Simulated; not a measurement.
# FH₆PSi₂: a short trajectory

Aim: follow FH₆PSi₂ for 20 steps at constant energy (500 K) and see how far bonds stretch and how energy moves between motion and potential.

Computed with an electronic-structure code, Gaussian basis. Level: revPBE/6-31G* with D3(BJ) with three-body dispersion.

**1. Structure used throughout**

An earlier PBE0-D4 in a triple-zeta def2 set relaxation fixed the geometry.

SMILES `F[SiH2]P[SiH3]`, 10 atoms, charge 0, spin multiplicity 1.

Atoms are counted from 1 here; the program's logs count them from 0.

Bond lengths: F1–Si2 1.602 Å, Si2–P3 2.240 Å, Si2–H5 1.485 Å, Si2–H6 1.484 Å, P3–Si4 2.254 Å, P3–H7 1.424 Å, Si4–H8 1.486 Å, Si4–H9 1.485 Å, Si4–H10 1.485 Å. Angles: F1–Si2–P3 107.7°, F1–Si2–H5 106.8°, F1–Si2–H6 108.4°, P3–Si2–H5 114.5°, P3–Si2–H6 109.0°, H5–Si2–H6 110.1°, Si2–P3–Si4 96.1°, Si2–P3–H7 91.9°, Si4–P3–H7 94.9°, P3–Si4–H8 113.0°, P3–Si4–H9 107.2°, P3–Si4–H10 108.8°, H8–Si4–H9 109.2°, H8–Si4–H10 109.2°, H9–Si4–H10 109.3°.

**2. Dynamics**

The input, in.yaml:

```yaml
crystal:
  periodic: [false, false, false]
  atoms:
    - {symbol: F, position_ang: [-1.658695, 0.472306, 1.997380]}
    - {symbol: Si, position_ang: [-1.029045, 1.110825, 0.670047]}
    - {symbol: P, position_ang: [1.136821, 0.544894, 0.602251]}
    - {symbol: Si, position_ang: [0.852747, -1.356162, -0.575298]}
    - {symbol: H, position_ang: [-1.834524, 0.606448, -0.471516]}
    - {symbol: H, position_ang: [-1.140688, 2.587845, 0.760963]}
    - {symbol: H, position_ang: [1.362659, 1.362697, -0.540885]}
    - {symbol: H, position_ang: [0.054960, -1.158890, -1.813642]}
    - {symbol: H, position_ang: [0.151812, -2.321307, 0.309621]}
    - {symbol: H, position_ang: [2.187153, -1.899856, -0.936022]}
basis:
  gaussian: {orbitals: "6-31G*"}
hamiltonian: {xc: {name: revPBE}, dispersion: d3bjatm}
md: {timestep: 0.5 fs, n_steps: 20, ensemble: nve, temperature: 500, initial_velocities: maxwell_boltzmann, seed: 258}
```

Command:

```bash
> dft run in.yaml --threads 2 --pin off --events-out ev --progress --plain --max-ram 4352MiB
```

Output:

```text
Functional definition: revPBE
  name "revPBE"
  cite "Zhang & Yang, Phys. Rev. Lett. 80, 890 (1998) doi:10.1103/PhysRevLett.80.890"
  cite "Perdew, Burke & Ernzerhof, Phys. Rev. Lett. 77, 3865 (1996) doi:10.1103/PhysRevLett.77.3865"
  parameter kappa = 1.245
  parameter beta = 0.06672455060314922
  exchange = pbe_x(kappa = kappa, mu = beta*pi^2/3)
  correlation = pbe_c(beta = beta)
1018 factors; their error is unknown
mean field evaluation 1: about -27850.6853 eV, gradient 3.1e1 eV
mean field evaluation 2: about -27847.8434 eV, gradient 5.6e1 eV
mean field evaluation 4: about -27852.5703 eV, gradient 1.7e0 eV
mean field evaluation 8: about -27852.5820 eV, gradient 2.9e-2 eV
mean field evaluation 16: about -27852.4990 eV, gradient 3.8e-5 eV
mean field -27852.49897067 eV, -1023.5604580702 hartree, gradient 3.8e-5 eV, S^2 0.000000; 0 other end points of the search recorded, 0 dependent functions left out
the calculation of the forces begins
reference -27852.49902245 eV, -1023.5604599732 hartree; 29, 29 occupied and 55, 55 virtual orbitals, 1018 factors
md step     0: t =     0.00 fs  T =   500.0 K  F+E_penalty+E_count = -27853.10391977 eV  E_kin = 0.517040 eV  conserved = -27852.58687977 eV  (25 SCF iters)
these checks for a lower state are left out or cut short: starts, cluster_reference, orbital_swaps, neighbouring_geometries, increment
1018 factors; their error is unknown
mean field -27852.48117981 eV, -1023.5598042683 hartree, gradient 1.6e-5 eV, S^2 0.000000; 0 other end points of the search recorded, 0 dependent functions left out
the calculation of the forces begins
reference -27852.48123157 eV, -1023.5598061703 hartree; 29, 29 occupied and 55, 55 virtual orbitals, 1018 factors
md step     1: t =     0.50 fs  T =   483.7 K  F+E_penalty+E_count = -27853.08692051 eV  E_kin = 0.500175 eV  conserved = -27852.58674601 eV  (27 SCF iters)
these checks for a lower state are left out or cut short: starts, cluster_reference, orbital_swaps, neighbouring_geometries, increment
1018 factors; their error is unknown
mean field -27852.44675407 eV, -1023.5585391455 hartree, gradient 1.6e-5 eV, S^2 0.000000; 0 other end points of the search recorded, 0 dependent functions left out
the calculation of the forces begins
reference -27852.44680580 eV, -1023.5585410466 hartree; 29, 29 occupied and 55, 55 virtual orbitals, 1018 factors
md step     2: t =     1.00 fs  T =   451.4 K  F+E_penalty+E_count = -27853.05319880 eV  E_kin = 0.466809 eV  conserved = -27852.58638979 eV  (27 SCF iters)
these checks for a lower state are left out or cut short: starts, cluster_reference, orbital_swaps, neighbouring_geometries, increment
1018 factors; their error is unknown
mean field evaluation 32: about -27852.4815 eV, gradient 1.9e-3 eV
mean field -27852.40145842 eV, -1023.5568745612 hartree, gradient 1.6e-5 eV, S^2 0.000000; 0 other end points of the search recorded, 0 dependent functions left out
the calculation of the forces begins
reference -27852.40151013 eV, -1023.5568764613 hartree; 29, 29 occupied and 55, 55 virtual orbitals, 1018 factors
md step     3: t =     1.50 fs  T =   408.7 K  F+E_penalty+E_count = -27853.00849436 eV  E_kin = 0.422623 eV  conserved = -27852.58587183 eV  (27 SCF iters)
these checks for a lower state are left out or cut short: starts, cluster_reference, orbital_swaps, neighbouring_geometries, increment
1018 factors; their error is unknown
mean field -27852.35347568 eV, -1023.5551112281 hartree, gradient 1.6e-5 eV, S^2 0.000000; 0 other end points of the search recorded, 0 dependent functions left out
the calculation of the forces begins
reference -27852.35352736 eV, -1023.5551131271 hartree; 29, 29 occupied and 55, 55 virtual orbitals, 1018 factors
md step     4: t =     2.00 fs  T =   363.3 K  F+E_penalty+E_count = -27852.96096907 eV  E_kin = 0.375656 eV  conserved = -27852.58531353 eV  (27 SCF iters)
these checks for a lower state are left out or cut short: starts, cluster_reference, orbital_swaps, neighbouring_geometries, increment
1018 factors; their error is unknown
mean field -27852.31152953 eV, -1023.5535697355 hartree, gradient 1.6e-5 eV, S^2 0.000000; 0 other end points of the search recorded, 0 dependent functions left out
the calculation of the forces begins
reference -27852.31158117 eV, -1023.5535716332 hartree; 29, 29 occupied and 55, 55 virtual orbitals, 1018 factors
md step     5: t =     2.50 fs  T =   323.4 K  F+E_penalty+E_count = -27852.91933136 eV  E_kin = 0.334467 eV  conserved = -27852.58486439 eV  (27 SCF iters)
these checks for a lower state are left out or cut short: starts, cluster_reference, orbital_swaps, neighbouring_geometries, increment
1018 factors; their error is unknown
mean field -27852.28260211 eV, -1023.5525066722 hartree, gradient 1.7e-5 eV, S^2 0.000000; 0 other end points of the search recorded, 0 dependent functions left out
the calculation of the forces begins
reference -27852.28265370 eV, -1023.5525085683 hartree; 29, 29 occupied and 55, 55 virtual orbitals, 1018 factors
md step     6: t =     3.00 fs  T =   295.8 K  F+E_penalty+E_count = -27852.89055542 eV  E_kin = 0.305906 eV  conserved = -27852.58464982 eV  (27 SCF iters)
these checks for a lower state are left out or cut short: starts, cluster_reference, orbital_swaps, neighbouring_geometries, increment
1018 factors; their error is unknown
mean field evaluation 64: about -27852.2700 eV, gradient 1.7e-5 eV
mean field -27852.27003477 eV, -1023.5520448310 hartree, gradient 1.7e-5 eV, S^2 0.000000; 0 other end points of the search recorded, 0 dependent functions left out
the calculation of the forces begins
reference -27852.27008631 eV, -1023.5520467253 hartree; 29, 29 occupied and 55, 55 virtual orbitals, 1018 factors
md step     7: t =     3.50 fs  T =   283.6 K  F+E_penalty+E_count = -27852.87798367 eV  E_kin = 0.293264 eV  conserved = -27852.58471940 eV  (27 SCF iters)
these checks for a lower state are left out or cut short: starts, cluster_reference, orbital_swaps, neighbouring_geometries, increment
1018 factors; their error is unknown
mean field -27852.27277304 eV, -1023.5521454605 hartree, gradient 1.7e-5 eV, S^2 0.000000; 0 other end points of the search recorded, 0 dependent functions left out
the calculation of the forces begins
reference -27852.27282452 eV, -1023.5521473527 hartree; 29, 29 occupied and 55, 55 virtual orbitals, 1018 factors
md step     8: t =     4.00 fs  T =   285.8 K  F+E_penalty+E_count = -27852.88057351 eV  E_kin = 0.295547 eV  conserved = -27852.58502610 eV  (27 SCF iters)
these checks for a lower state are left out or cut short: starts, cluster_reference, orbital_swaps, neighbouring_geometries, increment
1018 factors; their error is unknown
mean field -27852.28604838 eV, -1023.5526333204 hartree, gradient 1.7e-5 eV, S^2 0.000000; 0 other end points of the search recorded, 0 dependent functions left out
the calculation of the forces begins
reference -27852.28609980 eV, -1023.5526352102 hartree; 29, 29 occupied and 55, 55 virtual orbitals, 1018 factors
md step     9: t =     4.50 fs  T =   298.0 K  F+E_penalty+E_count = -27852.89358039 eV  E_kin = 0.308128 eV  conserved = -27852.58545264 eV  (26 SCF iters)
these checks for a lower state are left out or cut short: starts, cluster_reference, orbital_swaps, neighbouring_geometries, increment
1018 factors; their error is unknown
mean field -27852.30312844 eV, -1023.5532610012 hartree, gradient 1.7e-5 eV, S^2 0.000000; 0 other end points of the search recorded, 0 dependent functions left out
the calculation of the forces begins
reference -27852.30317980 eV, -1023.5532628886 hartree; 29, 29 occupied and 55, 55 virtual orbitals, 1018 factors
md step    10: t =     5.00 fs  T =   313.8 K  F+E_penalty+E_count = -27852.91030818 eV  E_kin = 0.324443 eV  conserved = -27852.58586506 eV  (27 SCF iters)
these checks for a lower state are left out or cut short: starts, cluster_reference, orbital_swaps, neighbouring_geometries, increment
1018 factors; their error is unknown
mean field -27852.31735141 eV, -1023.5537836854 hartree, gradient 1.7e-5 eV, S^2 0.000000; 0 other end points of the search recorded, 0 dependent functions left out
the calculation of the forces begins
reference -27852.31740270 eV, -1023.5537855703 hartree; 29, 29 occupied and 55, 55 virtual orbitals, 1018 factors
md step    11: t =     5.50 fs  T =   326.8 K  F+E_penalty+E_count = -27852.92414177 eV  E_kin = 0.337979 eV  conserved = -27852.58616322 eV  (27 SCF iters)
these checks for a lower state are left out or cut short: starts, cluster_reference, orbital_swaps, neighbouring_geometries, increment
1018 factors; their error is unknown
mean field evaluation 96: about -27852.3237 eV, gradient 9.1e-2 eV
mean field -27852.32369554 eV, -1023.5540168279 hartree, gradient 1.7e-5 eV, S^2 0.000000; 0 other end points of the search recorded, 0 dependent functions left out
the calculation of the forces begins
reference -27852.32374675 eV, -1023.5540187101 hartree; 29, 29 occupied and 55, 55 virtual orbitals, 1018 factors
md step    12: t =     6.00 fs  T =   332.5 K  F+E_penalty+E_count = -27852.93011274 eV  E_kin = 0.343808 eV  conserved = -27852.58630437 eV  (27 SCF iters)
these checks for a lower state are left out or cut short: starts, cluster_reference, orbital_swaps, neighbouring_geometries, increment
1018 factors; their error is unknown
mean field -27852.31951247 eV, -1023.5538631029 hartree, gradient 1.7e-5 eV, S^2 0.000000; 0 other end points of the search recorded, 0 dependent functions left out
the calculation of the forces begins
reference -27852.31956361 eV, -1023.5538649824 hartree; 29, 29 occupied and 55, 55 virtual orbitals, 1018 factors
md step    13: t =     6.50 fs  T =   328.1 K  F+E_penalty+E_count = -27852.92562699 eV  E_kin = 0.339330 eV  conserved = -27852.58629674 eV  (27 SCF iters)
these checks for a lower state are left out or cut short: starts, cluster_reference, orbital_swaps, neighbouring_geometries, increment
1018 factors; their error is unknown
mean field -27852.30447769 eV, -1023.5533105852 hartree, gradient 1.7e-5 eV, S^2 0.000000; 0 other end points of the search recorded, 0 dependent functions left out
the calculation of the forces begins
reference -27852.30452877 eV, -1023.5533124621 hartree; 29, 29 occupied and 55, 55 virtual orbitals, 1018 factors
md step    14: t =     7.00 fs  T =   313.5 K  F+E_penalty+E_count = -27852.91040880 eV  E_kin = 0.324228 eV  conserved = -27852.58618031 eV  (27 SCF iters)
these checks for a lower state are left out or cut short: starts, cluster_reference, orbital_swaps, neighbouring_geometries, increment
1018 factors; their error is unknown
mean field -27852.28004811 eV, -1023.5524128146 hartree, gradient 1.7e-5 eV, S^2 0.000000; 0 other end points of the search recorded, 0 dependent functions left out
the calculation of the forces begins
reference -27852.28009912 eV, -1023.5524146890 hartree; 29, 29 occupied and 55, 55 virtual orbitals, 1018 factors
md step    15: t =     7.50 fs  T =   290.1 K  F+E_penalty+E_count = -27852.88595190 eV  E_kin = 0.299950 eV  conserved = -27852.58600202 eV  (26 SCF iters)
these checks for a lower state are left out or cut short: starts, cluster_reference, orbital_swaps, neighbouring_geometries, increment
1018 factors; their error is unknown
mean field evaluation 128: about -27852.2488 eV, gradient 1.7e-5 eV
mean field -27852.24876850 eV, -1023.5512633101 hartree, gradient 1.7e-5 eV, S^2 0.000000; 0 other end points of the search recorded, 0 dependent functions left out
the calculation of the forces begins
reference -27852.24881945 eV, -1023.5512651824 hartree; 29, 29 occupied and 55, 55 virtual orbitals, 1018 factors
md step    16: t =     8.00 fs  T =   260.2 K  F+E_penalty+E_count = -27852.85482069 eV  E_kin = 0.269020 eV  conserved = -27852.58580081 eV  (27 SCF iters)
these checks for a lower state are left out or cut short: starts, cluster_reference, orbital_swaps, neighbouring_geometries, increment
1018 factors; their error is unknown
mean field -27852.21366804 eV, -1023.5499733921 hartree, gradient 1.8e-5 eV, S^2 0.000000; 0 other end points of the search recorded, 0 dependent functions left out
the calculation of the forces begins
reference -27852.21371894 eV, -1023.5499752626 hartree; 29, 29 occupied and 55, 55 virtual orbitals, 1018 factors
md step    17: t =     8.50 fs  T =   226.7 K  F+E_penalty+E_count = -27852.82004325 eV  E_kin = 0.234440 eV  conserved = -27852.58560346 eV  (27 SCF iters)
these checks for a lower state are left out or cut short: starts, cluster_reference, orbital_swaps, neighbouring_geometries, increment
1018 factors; their error is unknown
mean field -27852.17785063 eV, -1023.5486571263 hartree, gradient 1.8e-5 eV, S^2 0.000000; 0 other end points of the search recorded, 0 dependent functions left out
the calculation of the forces begins
reference -27852.17790149 eV, -1023.5486589954 hartree; 29, 29 occupied and 55, 55 virtual orbitals, 1018 factors
1018 factors; their error is unknown
mean field evaluation 160: about -27852.1779 eV, gradient 7.2e-5 eV
mean field -27852.17785063 eV, -1023.5486571263 hartree, gradient 1.8e-5 eV, S^2 0.000000; 1 other end points of the search recorded, 0 dependent functions left out
the calculation of the forces begins
reference -27852.17790149 eV, -1023.5486589954 hartree; 29, 29 occupied and 55, 55 virtual orbitals, 1018 factors
md step    18: t =     9.00 fs  T =   192.7 K  F+E_penalty+E_count = -27852.78470128 eV  E_kin = 0.199282 eV  conserved = -27852.58541936 eV  (26 SCF iters)
these checks for a lower state are left out or cut short: starts, cluster_reference, orbital_swaps, neighbouring_geometries, increment
1018 factors; their error is unknown
mean field -27852.14429882 eV, -1023.5474241202 hartree, gradient 1.8e-5 eV, S^2 0.000000; 0 other end points of the search recorded, 0 dependent functions left out
the calculation of the forces begins
reference -27852.14434965 eV, -1023.5474259883 hartree; 29, 29 occupied and 55, 55 virtual orbitals, 1018 factors
md step    19: t =     9.50 fs  T =   161.0 K  F+E_penalty+E_count = -27852.75173795 eV  E_kin = 0.166487 eV  conserved = -27852.58525058 eV  (27 SCF iters)
these checks for a lower state are left out or cut short: starts, cluster_reference, orbital_swaps, neighbouring_geometries, increment
1018 factors; their error is unknown
mean field -27852.11580150 eV, -1023.5463768630 hartree, gradient 1.8e-5 eV, S^2 0.000000; 0 other end points of the search recorded, 0 dependent functions left out
the calculation of the forces begins
reference -27852.11585231 eV, -1023.5463787304 hartree; 29, 29 occupied and 55, 55 virtual orbitals, 1018 factors
1018 factors; their error is unknown
mean field evaluation 192: about -27852.1158 eV, gradient 6.8e-5 eV
mean field -27852.11580150 eV, -1023.5463768630 hartree, gradient 1.8e-5 eV, S^2 0.000000; 1 other end points of the search recorded, 0 dependent functions left out
the calculation of the forces begins
reference -27852.11585231 eV, -1023.5463787304 hartree; 29, 29 occupied and 55, 55 virtual orbitals, 1018 factors
md step    20: t =    10.00 fs  T =   134.2 K  F+E_penalty+E_count = -27852.72389378 eV  E_kin = 0.138796 eV  conserved = -27852.58509754 eV  (25 SCF iters)
Total energy: -27852.72394459 eV, -1023.5687257094 hartree
Atom 0 at    -1.646006     0.468072     2.026433 Å, force     0.037868    -0.148719    -0.457881 eV/Å
Atom 1 at    -1.031990     1.114342     0.639615 Å, force    -0.954540     1.110204     0.672914 eV/Å
Atom 2 at     1.141713     0.513273     0.601526 Å, force     0.435204     1.323279     0.304430 eV/Å
Atom 3 at     0.853482    -1.317347    -0.553019 Å, force    -1.162365    -2.293616     0.249832 eV/Å
Atom 4 at    -1.706562     0.601384    -0.609123 Å, force    -0.097809    -0.028232     0.211167 eV/Å
Atom 5 at    -1.426083     2.651009     0.817922 Å, force     0.722208    -1.141843    -0.383834 eV/Å
Atom 6 at     1.371861     1.176627    -0.677842 Å, force     0.043059     0.045791     0.393047 eV/Å
Atom 7 at    -0.030411    -1.102673    -1.711515 Å, force    -0.108075     0.195970    -0.604973 eV/Å
Atom 8 at     0.042252    -2.499963     0.174772 Å, force     0.956641     1.080589    -0.324485 eV/Å
Atom 9 at     2.202423    -1.777488    -0.983856 Å, force     0.127811    -0.143422    -0.060216 eV/Å
Dipole moment:     0.078941     0.100694    -0.365197 e Å
```

Run time: 37 s. Hardware: 2 threads of Arm Neoverse V1, shared host.

**3. Frames and traces**

Step by step, with energies from the first frame:

```
time (fs)  T (K)  potential (meV)  conserved (meV)  Si4–H9 (Å)
      0.0    500              0.0             0.00       1.485
      0.5    484             17.0             0.13       1.465
      1.0    451             50.7             0.49       1.446
      1.5    409             95.4             1.01       1.430
      2.0    363            143.0             1.57       1.418
      2.5    323            184.6             2.02       1.410
      3.0    296            213.4             2.23       1.407
      3.5    284            225.9             2.16       1.410
      4.0    286            223.3             1.85       1.417
      4.5    298            210.3             1.43       1.428
      5.0    314            193.6             1.01       1.443
      5.5    327            179.8             0.72       1.462
      6.0    332            173.8             0.58       1.482
      6.5    328            178.3             0.58       1.502
      7.0    314            193.5             0.70       1.523
      7.5    290            218.0             0.88       1.543
      8.0    260            249.1             1.08       1.562
      8.5    227            283.9             1.28       1.578
      9.0    193            319.2             1.46       1.591
      9.5    161            352.2             1.63       1.601
     10.0    134            380.0             1.78       1.608
```

Positions (Å) and forces (eV/Å) at 10.0 fs:

```xyz
10

F    -1.646    0.468    2.026    0.038   -0.149   -0.458
Si   -1.032    1.114    0.640   -0.955    1.110    0.673
P     1.142    0.513    0.602    0.435    1.323    0.304
Si    0.853   -1.317   -0.553   -1.162   -2.294    0.250
H    -1.707    0.601   -0.609   -0.098   -0.028    0.211
H    -1.426    2.651    0.818    0.722   -1.142   -0.384
H     1.372    1.177   -0.678    0.043    0.046    0.393
H    -0.030   -1.103   -1.712   -0.108    0.196   -0.605
H     0.042   -2.500    0.175    0.957    1.081   -0.324
H     2.202   -1.777   -0.984    0.128   -0.143   -0.060
```

**4. What came out**

| quantity | value |
| --- | --- |
| length | 20 steps of 0.5 fs |
| temperature, first and last frame | 500, 134 K |
| temperature, second half | mean 262 K, from 134 to 332 K |
| swing of the potential | 380 meV |
| largest change of the conserved energy | 2.23 meV |
| range of Si4–H9 | 1.407 to 1.608 Å |

In words: The temperature starts at 500 K and ranges from 134 to 500 K; in so small a system it swings widely. The conserved energy moves by 2.23 meV, 0.6 % of the potential's swing, so the step is short enough for this stretch. Si4–H9 swings most, by 0.20 Å; no bond breaks. A run of 10 fs gives no averages.
